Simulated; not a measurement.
# Ta2O5: freezing in a mode, part 2 of 2

Aim: for Ta2O5, trace the energy along mode 1.

DFT r2SCAN, scalar-relativistic, plane waves, PAW. The steps go on from the part before.

### 10 At x = 0.150 Å

Contents of input.yaml:

```yaml
crystal:
  lattice:
    - [3.8377679959, 0.0, -0.0303382739]
    - [0.0, 3.8579101176, 0.0]
    - [-1.868782301, 0.0, 6.5321541572]
  atoms:
    - { symbol: Ta, position: [0.6456676884, -0.0388811547, 0.7914242706] }
    - { symbol: Ta, position: [0.3543323116, 0.0388811547, 0.2085757294] }
    - { symbol: O, position: [0.6492941207, 0.492290532, 0.7988981407] }
    - { symbol: O, position: [0.3507058793, 0.507709468, 0.2011018593] }
    - { symbol: O, position: [0.1850583547, 0.000267921, 0.8702266246] }
    - { symbol: O, position: [0.8149416453, -0.000267921, 0.1297733754] }
    - { symbol: O, position: [0.5, 0.0, 0.5] }
basis:
  ecutwfc: 500
kpoints:
  mp_grid: { grid: [6, 6, 4] }
hamiltonian:
  xc: r2scan
scf:
  occupations: { method: gaussian, width: 0.05 }
output:
  forces: true
  stress: true
  eigenvalues: true
  write_density: true
  write_potential: true
  elf: true
  volumetric_format: npy
```

The run is started by

```console
dft run input.yaml --threads 2 --pin off --max-ram 5120MiB --backend cpu --events-out ev --progress --plain --runs-dir out
```

The program printed:

```text
[... 36 lines left out ...]
SCF 1 converged in 8 iterations: F = -22740.052708 eV  dr2 = 3.21e-8
SCF converged after 8 iterations
Free energy (F): -22740.052708 eV
Harris-Foulkes:  -22740.052708 eV  (|F-HF|=2.66e-9)
Internal energy: -22740.052708 eV  (E = F + TS)
E sigma→0 (E₀):  -22740.052708 eV
Fermi energy:    8.170822 eV
--- Per-component energies (eV) ---
  E_band       = -597.531832
  E_kinetic    = 1609.512336
  E_local      = -4423.425986  (includes V_loc(G=0)·N_el)
  E_nonlocal   = 266.717057
  E_hartree    = 1644.816252
  E_xc         = -773.514524
  E_vxc        = -968.882933  (∫ρ·V_xc dr)
  E_paw        = -17647.375156  (= ΣΔE_a)
  E_vpaw       = -427.404732  (= ΣTr[D̂ρ^β])
  E_aug_tail   = 0.005391  (compensation charges beyond the density's cutoff)
  E_vtau       = 56.309631  (kinetic-family band-sum trace: ∫τ·v_τ [+ j·A + Jᵃ·Aᵃ] dr)
  E_ewald      = -3415.115813
  E_core_change = -1.672265  (= ΣΔE_core)
  E_smearing   = -0.000000  (= −TS)
  E_closure    = 0.000000  (closes the sum)
  Σ components = -22740.052708   (vs F -22740.052708, Δ=0.00e0)
--- Forces (eV/Å), atoms counted from 1 ---
  atom   1  Ta     0.00033835     0.65431212     0.04700633
  atom   2  Ta    -0.00033835    -0.65431212    -0.04700633
  atom   3  O      0.00010171    -0.62455148     0.01165959
  atom   4  O     -0.00010171     0.62455148    -0.01165959
  atom   5  O      0.00029708    -0.04503004     0.01253849
  atom   6  O     -0.00029708     0.04503004    -0.01253849
  atom   7  O      0.00000000     0.00000000     0.00000000
  max |Σ_I F_I| component: 0.00e0 eV/Å
--- Stress (GPa, compression-positive) ---
       -0.955120       0.003609      -0.002288
        0.003607       8.163157       0.456770
       -0.002286       0.456772      -1.689987
  P = ⅓ Tr σ = 1.8393 GPa (18.393 kbar)
--- Band table (eV; the first three rows and the last of 76) ---
  k-point 0: bands = ["-62.6811", "-62.6727", "-28.7777", "-28.5805", "-28.5316", "-28.5243", "-28.5108", "-28.5004", "-12.6799", "-11.9014", "-11.3776", "-11.3249", "-11.1994", "1.6656", "1.6908", "1.7951", "3.5444", "3.6212", "4.1747", "4.3293", "4.5950", "4.8751", "5.0002", "5.3465", "5.6669", "5.6791", "5.7215", "6.0023", "9.9354", "10.0210", "10.3698", "11.7954", "11.8607", "12.4835", "13.1800"]
  k-point 1: bands = ["-62.6808", "-62.6730", "-28.7458", "-28.5823", "-28.5635", "-28.5225", "-28.5124", "-28.5005", "-12.6026", "-11.9052", "-11.4421", "-11.3686", "-11.1681", "0.9929", "1.7072", "2.5695", "3.5911", "3.8369", "4.0800", "4.1687", "4.5020", "4.9447", "5.1040", "5.3992", "5.5623", "5.6786", "5.6817", "5.9447", "9.7775", "10.1958", "10.2766", "11.7506", "11.9338", "12.9427", "13.1584"]
  k-point 2: bands = ["-62.6806", "-62.6732", "-28.6910", "-28.6198", "-28.5839", "-28.5209", "-28.5108", "-28.5023", "-12.5119", "-11.9108", "-11.5467", "-11.3663", "-11.1546", "0.7474", "1.6302", "3.1153", "3.6164", "3.8793", "4.0674", "4.1932", "4.2597", "4.9914", "5.3087", "5.3701", "5.4841", "5.6023", "5.6854", "5.8826", "9.6953", "10.1909", "10.3001", "11.6332", "12.0825", "12.9736", "13.1399"]
  k-point 75: bands = ["-62.6752", "-62.6748", "-28.7606", "-28.7297", "-28.6427", "-28.6426", "-28.5956", "-28.5444", "-11.5961", "-11.2395", "-10.9643", "-9.8733", "-9.8612", "0.8298", "0.9153", "0.9935", "1.0854", "1.5654", "1.7498", "1.8145", "2.8344", "3.1305", "3.3310", "4.1256", "4.7966", "6.0352", "6.5244", "6.6456", "10.4911", "12.2356", "12.9349", "13.5580", "13.7639", "14.0868", "14.3052"]
```

Wall time 9.6 s (2 threads of Intel Xeon 6975P-C (Granite Rapids), shared host); peak memory 0.73 GiB.

The maps below are laid out on this run's own conventional cell (a, b, c = 13.034, 3.838, 3.858 Å).

Density in a lattice plane of the grid's cell (edges 13.03 and 3.84 Å, at 0.000 of the third edge), which holds Ta and O.

Ten even steps from '0' (0.03 e/Å³) to '9' (5.13 e/Å³):
```
178100000187128823932882
178100000187128823932882
001100000110001100000110
128823932882178100000187
128823932882178100000187
001100000110001100000110
```
Columns run along the first of these edges and rows up along the second, over one cell in 24 and 6 even steps from the bottom left corner. Atoms in the plane (fractional): Ta at (0.10, 0.25), Ta at (0.60, 0.75), Ta at (0.40, 0.25), Ta at (0.90, 0.75), O at (0.06, 0.75), O at (0.56, 0.25), O at (0.44, 0.75), O at (0.94, 0.25), O at (0.25, 0.25), O at (0.75, 0.75).

ELF in the same plane.

Values, 6 rows by 12 columns:
```
0.57 0.71 0.14 0.05 0.15 0.71 0.57 0.61 0.29 0.62 0.29 0.61
0.57 0.71 0.15 0.05 0.14 0.71 0.57 0.61 0.29 0.62 0.29 0.61
0.09 0.23 0.05 0.68 0.05 0.23 0.09 0.23 0.05 0.68 0.05 0.23
0.57 0.61 0.29 0.62 0.29 0.61 0.57 0.71 0.14 0.05 0.15 0.71
0.57 0.61 0.29 0.62 0.29 0.61 0.57 0.71 0.15 0.05 0.14 0.71
0.09 0.23 0.05 0.68 0.05 0.23 0.09 0.23 0.05 0.68 0.05 0.23
```
Columns run along the first of these edges and rows up along the second, over one cell in 12 and 6 even steps from the bottom left corner. Atoms in the plane (fractional): Ta at (0.10, 0.25), Ta at (0.60, 0.75), Ta at (0.40, 0.25), Ta at (0.90, 0.75), O at (0.06, 0.75), O at (0.56, 0.25), O at (0.44, 0.75), O at (0.94, 0.25), O at (0.25, 0.25), O at (0.75, 0.75).

Both are smooth fields of the valence electrons: close to the nuclei they are not physical.

The highest ELF values outside the cores: 0.85 beside O, off the lines to its neighbours, 0.6 Å from O; 0.84 in the shell around O, 0.6 Å from O.

### 11 Point x = 0.050 Å

Contents of input.yaml:

```yaml
crystal:
  lattice:
    - [3.8377679959, 0.0, -0.0303382739]
    - [0.0, 3.8579101176, 0.0]
    - [-1.868782301, 0.0, 6.5321541572]
  atoms:
    - { symbol: Ta, position: [0.6456676884, -0.0129603849, 0.7914242706] }
    - { symbol: Ta, position: [0.3543323116, 0.0129603849, 0.2085757294] }
    - { symbol: O, position: [0.6492941207, 0.4974301773, 0.7988981407] }
    - { symbol: O, position: [0.3507058793, 0.5025698227, 0.2011018593] }
    - { symbol: O, position: [0.1850583547, 8.9307e-05, 0.8702266246] }
    - { symbol: O, position: [0.8149416453, -8.9307e-05, 0.1297733754] }
    - { symbol: O, position: [0.5, 0.0, 0.5] }
basis:
  ecutwfc: 500
kpoints:
  mp_grid: { grid: [6, 6, 4] }
hamiltonian:
  xc: r2scan
scf:
  occupations: { method: gaussian, width: 0.05 }
output:
  forces: true
  stress: true
  eigenvalues: true
```

The run is started by

```console
dft run input.yaml --threads 2 --pin off --max-ram 5120MiB --backend cpu --events-out ev --progress --plain --runs-dir out
```

The program printed (excerpt; [...] marks lines left out):

```text
[...]
SCF converged after 9 iterations
Free energy (F): -22740.086049 eV
[...]
E sigma→0 (E₀):  -22740.086049 eV
Fermi energy:    8.089950 eV
[...]
--- Forces (eV/Å), atoms counted from 1 ---
  atom   1  Ta     0.00013338    -0.01064934     0.00621401
  atom   2  Ta    -0.00013338     0.01064934    -0.00621401
  atom   3  O      0.00002861    -0.02351732     0.00140980
  atom   4  O     -0.00002861     0.02351732    -0.00140980
  atom   5  O      0.00001850    -0.00177075     0.00084558
  atom   6  O     -0.00001850     0.00177075    -0.00084558
  atom   7  O      0.00000000     0.00000000     0.00000000
[...]
--- Stress (GPa, compression-positive) ---
       -0.105326       0.001232       0.002027
        0.001229       0.901101       0.188511
        0.002031       0.188514      -0.196171
  P = ⅓ Tr σ = 0.1999 GPa (1.999 kbar)
--- Band table (eV; the first three rows and the last of 76) ---
[...]
```

It took 8.5 s on 2 threads of Intel Xeon 6975P-C (Granite Rapids), shared host; peak memory 0.72 GiB.

### 12 Results of the scan

All points in order; energies are free energies above the reference cell:

```csv
x (Å),ΔE (meV/cell),force along the mode (eV/Å),pressure (GPa),gap on the mesh (eV)
-0.400,1913.8,18.055,15.6,4.16
-0.200,120.2,2.601,3.4,3.28
0.000,0.0,0.000,0.0,2.69
0.050,-1.4,0.030,0.2,2.73
0.100,2.0,-0.242,0.8,2.86
0.150,31.9,-1.062,1.8,3.05
0.250,306.1,-4.980,5.4,3.52
0.300,633.7,-8.289,8.1,3.76
0.350,1151.9,-12.615,11.5,3.98
```

Not run, since symmetry makes them alike: 0.400 repeats -0.400, -0.300 repeats 0.300, 0.200 repeats -0.200, -0.100 repeats 0.100. Energy, pressure and gap are the same there.

### 13 What came out

The summary covers parts 1 to 2.

| quantity | value |
| --- | --- |
| harmonic wavenumber of the mode | 35i cm⁻¹ |
| the same from the force at an amplitude of 0.050 Å | 21i cm⁻¹ |
| lowest sampled point | 1.4 meV/cell below the start, at x = 0.050 Å |

The force at the smallest amplitude gives 21i cm⁻¹ against 35i cm⁻¹ from the phonon run; the difference shows that the curve is already anharmonic at that amplitude. As the imaginary wavenumber says, the energy falls along the mode, by 1.4 meV/cell at x = 0.050 Å, the lowest sampled point, and is higher at the next one; the true minimum lies between sampled points and is somewhat deeper. Cell and other modes are frozen, so the relaxed gain would be larger. The gap on the mesh stays between 2.69 and 4.16 eV. These runs have no spin-orbit coupling; with Ta it would split and shift bands.
